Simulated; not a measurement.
# Sr: single points about a listed cell, part 2 of 2

A set of self-consistent runs on Sr under random distortions, further strains and shifts, distortions that keep the symmetry, other functionals, to map its energy surface near the listed cell.

DFT PBE, scalar-relativistic, plane waves, PAW. The steps go on from the part before.

## 8. Changed: mp_grid.grid [8, 8, 8]

The COD cell was measured well above room temperature, so it is larger than a cold one.

input.yaml

```yaml
crystal:
  lattice:
    - [-2.537229, 2.537229, 2.537229]
    - [2.537229, -2.537229, 2.537229]
    - [2.537229, 2.537229, -2.537229]
  atoms:
    - { symbol: Sr, position: [0.0, 0.0, 0.0] }
basis:
  ecutwfc: 420
kpoints:
  mp_grid: { grid: [8, 8, 8] }
hamiltonian:
  xc: pbe
scf:
  occupations: { method: gaussian, width: 0.1 }
output:
  forces: true
  eigenvalues: true
  stress: true
```

The run is started by

```console
$ dft run input.yaml --threads 1 --pin off --max-ram 1331MiB --backend cpu --events-out ev --progress --plain --runs-dir out
```

What it wrote, shortened:

```text
Warning: RAYON_NUM_THREADS=1 ignored (pool sized by the plan → 1); use --threads N
[...]
Pseudopotentials: kind: paw
Pseudopotential: Sr, paw, valence charge 10, recommended cutoff 420 eV (normal), Sr.paw
Functional definition: PBE
[...]
Crystal: 1 atoms, lattice volume = 65.334 Å³
Basis set: ecut = 420 eV, 1253 PW (Γ), exchange–correlation on 60×60×60 points (8 copies of the dense FFT grid, shifted against one another)
Bands: 9, of which v1, the nominal top of the filled ones, is band 5 counted from 1 (4 counted from 0)
Symmetry: 48 space group operations
Space group: Im-3m (ITA 229), of the structure as read, at distance tolerance 4.0e-5 Å
k-points: 29 of 512
[...]
SCF iter   1: F=—  HF=-3544.153874 eV  |F-HF|=—  |Δ(HF+E_count)|=         —  Δρ=6.93e-4  dr2=1.46e-4  ethr=1.77e-3  ⟨swp⟩=7.1  Hψ=2277  notcnv=0
[...]
SCF iter   6: F=-3544.154507 eV  HF=-3544.154507 eV  |F-HF|=2.77e-11  |Δ(HF+E_count)|=   2.09e-8  Δρ=6.15e-7  dr2=7.99e-11  ethr=7.85e-10  ⟨swp⟩=4.2  Hψ=1490  notcnv=0
[...]
SCF converged after 6 iterations
Free energy (F): -3544.154507 eV
[...]
E sigma→0 (E₀):  -3544.150576 eV
Entropy (-TS):   -0.007861 eV (-7.861 meV/atom)
Fermi energy:    3.985787 eV
[...]
--- Forces (eV/Å), atoms counted from 1 ---
  atom   1  Sr     0.00000000    -0.00000000     0.00000000
[...]
--- Stress (GPa, compression-positive) ---
       -1.562630      -0.000000       0.000000
        0.000000      -1.562630      -0.000000
       -0.000000      -0.000000      -1.562630
  P = ⅓ Tr σ = -1.5626 GPa (-15.626 kbar)
--- Band table (eV; the first three rows and the last of 29) ---
  k-point 0: bands = ["-32.9728", "-14.8786", "-14.8786", "-14.8786", "0.5970", "6.1369", "6.1369", "6.1369", "7.2732"]
[...]
```

It took 0.91 s on 1 thread of an Arm CPU, shared host; peak memory 0.27 GiB.

| run | ending | energy change | pressure (GPa) | gap (eV) | force (eV/Å) | cycles | time |
| --- | --- | --- | --- | --- | --- | --- | --- |
| step 7 | converged | 0 | -1.6 | 0.00 | 0.00 | 6 | 1.8 s |
| variant | converged | -2.7 meV/atom | -1.6 | 0.00 | 0.00 | 6 | 0.91 s |

Changing the k-point mesh moves the energy by -2.7 meV/atom. Sampling errors of the energy have no fixed sign. Cost: 0.91 s against 1.8 s.

## 9. A random distortion, cell strained

Against the listed cell: strain xx, yy, zz, yz, xz, xy = +0.9, +1.5, +0.6, +0.2, -0.2, +0.3 %.

input.yaml

```yaml
crystal:
  lattice:
    - [-2.44343, 2.45771325, 2.4479405]
    - [2.435088, -2.44946825, 2.4313535]
    - [2.4595805, 2.46561875, -2.4396955]
  atoms:
    - { symbol: Sr, position: [0.0, 0.0, 0.0] }
basis:
  ecutwfc: 420
kpoints:
  mp_grid: { grid: [10, 10, 10] }
hamiltonian:
  xc: pbe
scf:
  occupations: { method: gaussian, width: 0.1 }
output:
  forces: true
  stress: true
  eigenvalues: true
  populations: true
```

The run is started by

```console
$ dft run input.yaml --threads 1 --pin off --max-ram 1331MiB --backend cpu --events-out ev --progress --plain --runs-dir out
```

What it wrote, shortened:

```text
Warning: RAYON_NUM_THREADS=1 ignored (pool sized by the plan → 1); use --threads N
[...]
[... 3 set-up lines as earlier in the session ...]
[...]
Crystal: 1 atoms, lattice volume = 58.790 Å³
Basis set: ecut = 420 eV, 1157 PW (Γ), exchange–correlation on 60×60×60 points (8 copies of the dense FFT grid, shifted against one another)
Bands: 9, of which v1, the nominal top of the filled ones, is band 5 counted from 1 (4 counted from 0)
Symmetry: 2 space group operations
Space group: P-1 (ITA 2), of the structure as read, at distance tolerance 3.9e-5 Å
k-points: 504 of 1000
[...]
SCF iter   1: F=—  HF=-3544.203837 eV  |F-HF|=—  |Δ(HF+E_count)|=         —  Δρ=7.17e-4  dr2=1.77e-4  ethr=1.77e-3  ⟨swp⟩=6.8  Hψ=39967  notcnv=0
[...]
SCF iter   6: F=-3544.204513 eV  HF=-3544.204513 eV  |F-HF|=2.31e-10  |Δ(HF+E_count)|=   1.06e-8  Δρ=1.61e-6  dr2=1.33e-9  ethr=4.11e-10  ⟨swp⟩=4.1  Hψ=25222  notcnv=0
[...]
SCF converged after 6 iterations
Free energy (F): -3544.204513 eV
[...]
E sigma→0 (E₀):  -3544.200988 eV
Entropy (-TS):   -0.007050 eV (-7.050 meV/atom)
Fermi energy:    4.660604 eV
[...]
--- Forces (eV/Å), atoms counted from 1 ---
  atom   1  Sr     0.00000000     0.00000000     0.00000000
[...]
--- Stress (GPa, compression-positive) ---
       -0.879043      -0.072560       0.039438
       -0.072560      -0.877400      -0.038207
        0.039438      -0.038207      -0.880233
  P = ⅓ Tr σ = -0.8789 GPa (-8.789 kbar)
--- Band table (eV; the first three rows and the last of 504) ---
  k-point 0: bands = ["-32.0952", "-13.9931", "-13.9927", "-13.9918", "1.0875", "6.8920", "6.9225", "6.9645", "8.1414"]
[...]
--- Löwdin populations: 1 site ---
  site symbol       q [e]
     0     Sr      9.5503
  spilling = 0.044969 (of n_electrons = 10.000000)
```

Wall time 16 s (1 thread of an Arm CPU, shared host); peak memory 0.5 GiB.

Site by site:

```csv
atom,Löwdin electrons
Sr1,9.55
```

The Löwdin counts miss 0.45 of the 10 electrons, which the atomic orbitals do not span, so they are no charges.

## 10. Another functional, on a distorted cell: r2SCAN

The change: strain xx, yy, zz, yz, xz, xy = +2.2, +2.2, +2.2, +0.0, +0.0, +0.0 %.

input.yaml

```yaml
crystal:
  lattice:
    - [-2.47832575, 2.47832575, 2.47832575]
    - [2.47832575, -2.47832575, 2.47832575]
    - [2.47832575, 2.47832575, -2.47832575]
  atoms:
    - { symbol: Sr, position: [0.0, 0.0, 0.0] }
basis:
  ecutwfc: 500
kpoints:
  mp_grid: { grid: [12, 12, 12] }
hamiltonian:
  xc: r2scan
scf:
  occupations: { method: gaussian, width: 0.1 }
output:
  forces: true
  stress: true
  eigenvalues: true
  populations: true
```

The run is started by

```console
$ dft run input.yaml --threads 1 --pin off --max-ram 1331MiB --backend cpu --events-out ev --progress --plain --runs-dir out
```

What it wrote, shortened:

```text
Warning: RAYON_NUM_THREADS=1 ignored (pool sized by the plan → 1); use --threads N
[...]
[... 1 set-up line as earlier in the session ...]
Pseudopotential: Sr, paw, valence charge 10, recommended cutoff 500 eV (meta_gga), Sr.paw
Functional definition: r2SCAN
[...]
Crystal: 1 atoms, lattice volume = 60.888 Å³
Basis set: ecut = 500 eV, 1505 PW (Γ), exchange–correlation on 128×128×128 points (64 copies of the dense FFT grid, shifted against one another)
Bands: 9, of which v1, the nominal top of the filled ones, is band 5 counted from 1 (4 counted from 0)
[... 1 set-up line as earlier in the session ...]
Space group: Im-3m (ITA 229), of the structure as read, at distance tolerance 3.9e-5 Å
k-points: 72 of 1728
[...]
SCF iter   1: F=—  HF=-3555.070637 eV  |F-HF|=—  |Δ(HF+E_count)|=         —  Δρ=2.11e-3  dr2=3.17e-3  dr2_τ=1.96e-3  ethr=1.77e-3  ⟨swp⟩=6.7  Hψ=5946  notcnv=0
[...]
SCF iter   6: F=-3555.091882 eV  HF=-3555.091882 eV  |F-HF|=8.58e-8  |Δ(HF+E_count)|=   4.51e-7  Δρ=1.88e-5  dr2=8.58e-8  dr2_τ=5.86e-8  ethr=1.00e-9  ⟨swp⟩=5.8  Hψ=4052  notcnv=0
[...]
SCF converged after 6 iterations
Free energy (F): -3555.091882 eV
[...]
E sigma→0 (E₀):  -3555.087041 eV
Entropy (-TS):   -0.009683 eV (-9.683 meV/atom)
Fermi energy:    4.445348 eV
[...]
--- Forces (eV/Å), atoms counted from 1 ---
  atom   1  Sr     0.00000000    -0.00000000     0.00000000
[...]
--- Stress (GPa, compression-positive) ---
       -0.807613      -0.000000      -0.000000
       -0.000000      -0.807613      -0.000000
       -0.000000       0.000000      -0.807613
  P = ⅓ Tr σ = -0.8076 GPa (-8.076 kbar)
--- Band table (eV; the first three rows and the last of 72) ---
  k-point 0: bands = ["-33.7391", "-15.0097", "-15.0097", "-15.0097", "0.7344", "7.0466", "7.0466", "7.0466", "8.3049"]
[...]
--- Löwdin populations: 1 site ---
  site symbol       q [e]
     0     Sr      9.5075
  spilling = 0.049253 (of n_electrons = 10.000000)
```

Wall time 7.2 s (1 thread of an Arm CPU, shared host); peak memory 0.45 GiB.

Site by site:

```
atom  Löwdin electrons
 Sr1              9.51
```

The Löwdin counts miss 0.49 of the 10 electrons, which the atomic orbitals do not span, so they are no charges.

## 11. Variant: basis.precision f64, occupations.method tetrahedron_uncorrected, eigensolver.kind davidson, width left out

input.yaml, as its differences from that of step 10:

```diff
@@ -9,2 +9,3 @@
   ecutwfc: 500
+  precision: f64
 kpoints:
@@ -14,7 +15,7 @@
 scf:
-  occupations: { method: gaussian, width: 0.1 }
+  occupations: { method: tetrahedron_uncorrected }
+  eigensolver: { kind: davidson }
 output:
   forces: true
+  eigenvalues: true
   stress: true
-  eigenvalues: true
-  populations: true
```

The run is started by

```console
$ dft run input.yaml --threads 1 --pin off --max-ram 1331MiB --backend cpu --events-out ev --progress --plain --runs-dir out
```

What it wrote, shortened:

```text
Warning: RAYON_NUM_THREADS=1 ignored (pool sized by the plan → 1); use --threads N
[...]
[... 3 set-up lines as earlier in the session ...]
[...]
davidson cushion auto → on  (no smearing: the cushion is to keep the highest requested band from converging to the state above it; pin scf.eigensolver.cushion to override)
Crystal: 1 atoms, lattice volume = 60.888 Å³
Basis set: ecut = 500 eV, 1505 PW (Γ), exchange–correlation on 128×128×128 points (64 copies of the dense FFT grid, shifted against one another)
Bands: 9, of which v1, the nominal top of the filled ones, is band 5 counted from 1 (4 counted from 0)
[... 2 set-up lines as earlier in the session ...]
k-points: 72 of 1728
[...]
SCF iter   1: F=—  HF=-3555.060442 eV  |F-HF|=—  |Δ(HF+E_count)|=         —  Δρ=2.16e-3  dr2=2.47e-3  dr2_τ=1.92e-3  ethr=1.77e-3  ⟨swp⟩=9.6  Hψ=4024  notcnv=0
[...]
SCF iter   6: F=-3555.081133 eV  HF=-3555.081133 eV  |F-HF|=3.37e-8  |Δ(HF+E_count)|=   1.11e-7  Δρ=5.42e-6  dr2=9.40e-9  dr2_τ=3.16e-9  ethr=1.03e-9  ⟨swp⟩=3.9  Hψ=2318  notcnv=0
[...]
SCF converged after 6 iterations
Free energy (F): -3555.081133 eV
[...]
E sigma→0 (E₀):  -3555.081133 eV
Entropy (-TS):   -0.000187 eV (-0.187 meV/atom)
Fermi energy:    4.469665 eV
[...]
--- Forces (eV/Å), atoms counted from 1 ---
  atom   1  Sr     0.00000000    -0.00000000     0.00000000
[...]
--- Stress (GPa, compression-positive) ---
       -0.933887      -0.000000      -0.000000
       -0.000000      -0.933887       0.000000
        0.000000      -0.000000      -0.933887
  P = ⅓ Tr σ = -0.9339 GPa (-9.339 kbar)
--- Band table (eV; the first three rows and the last of 72) ---
  k-point 0: bands = ["-33.7277", "-14.9997", "-14.9997", "-14.9997", "0.7360", "7.0541", "7.0541", "7.0541", "8.3079"]
[...]
```

It took 6.5 s on 1 thread of an Arm CPU, shared host; peak memory 0.44 GiB.

| run | ending | energy change | pressure (GPa) | gap (eV) | force (eV/Å) | cycles | time |
| --- | --- | --- | --- | --- | --- | --- | --- |
| step 10 | converged | 0 | -0.8 | 0.00 | 0.00 | 6 | 7.2 s |
| variant | converged | +5.9 meV/atom (σ→0) | -0.9 | 0.00 | 0.00 | 6 | 6.5 s |

Changing the arithmetic precision, smearing and solver moves the energy by +5.9 meV/atom (σ→0 values).

## 12. Results

The summary covers parts 1 to 2.

| step | case | energy (meV/atom) | pressure (GPa) | largest force (eV/Å) | gap on the mesh (eV) |
| --- | --- | --- | --- | --- | --- |
| 2 | a change within the space group | +0.0 | -1.5 | 0.00 | 0.00 |
| 4 | another functional, on a distorted cell: LDA | n/a | -1.4 | 0.00 | 0.00 |
| 7 | a distortion that keeps the symmetry | +8.7 | -1.6 | 0.00 | 0.00 |
| 9 | a random distortion, cell strained | -45.1* | -0.9 | 0.00 | 0.00 |
| 10 | another functional, on a distorted cell: r2SCAN | n/a | -0.8 | 0.00 | 0.00 |

Energies are counted from step 2, with the smearing taken to zero; a star marks another k mesh, which can shift energies by itself, so starred rows don't rank against the others. Other atoms or functionals have another zero of energy (n/a). A gap of 0.00 means none on the mesh at this level.

What this shows: With one atom in the cell, moving it shifts the whole crystal, so no force arises from that. The distorted cells of the listed formula and level show no gap on the mesh.
